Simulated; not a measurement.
# TlAgTe2: the cost of one run

Program: an electronic-structure code. Level of theory: reference: DFT, PBE, plane waves, PAW. These are calculated values, not measurements.

1 further run of the same task is left out (set aside as unsound or not needed).

## Step 1: The starting structure

The structure is tetragonal, space group I-4m2 (No. 119). Conventional cell: a = 3.526 Å, b = 3.526 Å, c = 18.744 Å, α = 90.00°, β = 90.00°, γ = 90.00°. Tl (site symmetry -4m2) has 4 Tl at 3.53 Å and 8 Te at 3.55 Å as nearest neighbours. Around Ag (site symmetry -4m2) lie 4 Te at 2.78 Å. 

Coordinates:

```cif
data_structure
_symmetry_space_group_name_H-M 'I-4m2'
_symmetry_Int_Tables_number 119
_cell_length_a 3.5256
_cell_length_b 3.5256
_cell_length_c 18.7441
_cell_angle_alpha 90.000
_cell_angle_beta 90.000
_cell_angle_gamma 90.000
_cell_volume 232.99
loop_
_atom_site_label
_atom_site_type_symbol
_atom_site_symmetry_multiplicity
_atom_site_Wyckoff_symbol
_atom_site_fract_x
_atom_site_fract_y
_atom_site_fract_z
_atom_site_occupancy
Tl1 Tl 2 a 0.00000 0.00000 0.00000 1
Ag1 Ag 2 c 0.00000 0.50000 0.25000 1
Te1 Te 4 e 0.00000 0.00000 0.36486 1
```

## Step 2: Reference

input.yaml

```yaml
crystal:
  lattice:
    - [-1.7628222545, 1.7628222545, 9.3720413893]
    - [1.7628222545, -1.7628222545, 9.3720413893]
    - [1.7628222545, 1.7628222545, -9.3720413893]
  atoms:
    - { symbol: Tl, position: [0.0, 0.0, 0.0] }
    - { symbol: Ag, position: [0.75, 0.25, 0.5] }
    - { symbol: Te, position: [0.3648554437, 0.3648554437, 0.0] }
    - { symbol: Te, position: [0.6351445563, 0.6351445563, 0.0] }
kpoints:
  mp_grid: { grid: [8, 8, 8] }
hamiltonian:
  xc: pbe
scf:
  occupations: { method: fermi_dirac, width: 0.02 }
  n_extra_bands: 5
output:
  forces: true
  stress: true
  eigenvalues: true
```

Launch:

```
> dft run input.yaml --threads 4 --pin off --max-ram 3686MiB --backend cpu --events-out ev --progress --plain --runs-dir out
```

Q: Estimate wall time and peak memory on 4 threads of Arm Neoverse N1, shared host.

About 10 s, with a peak of 0.51 GiB.
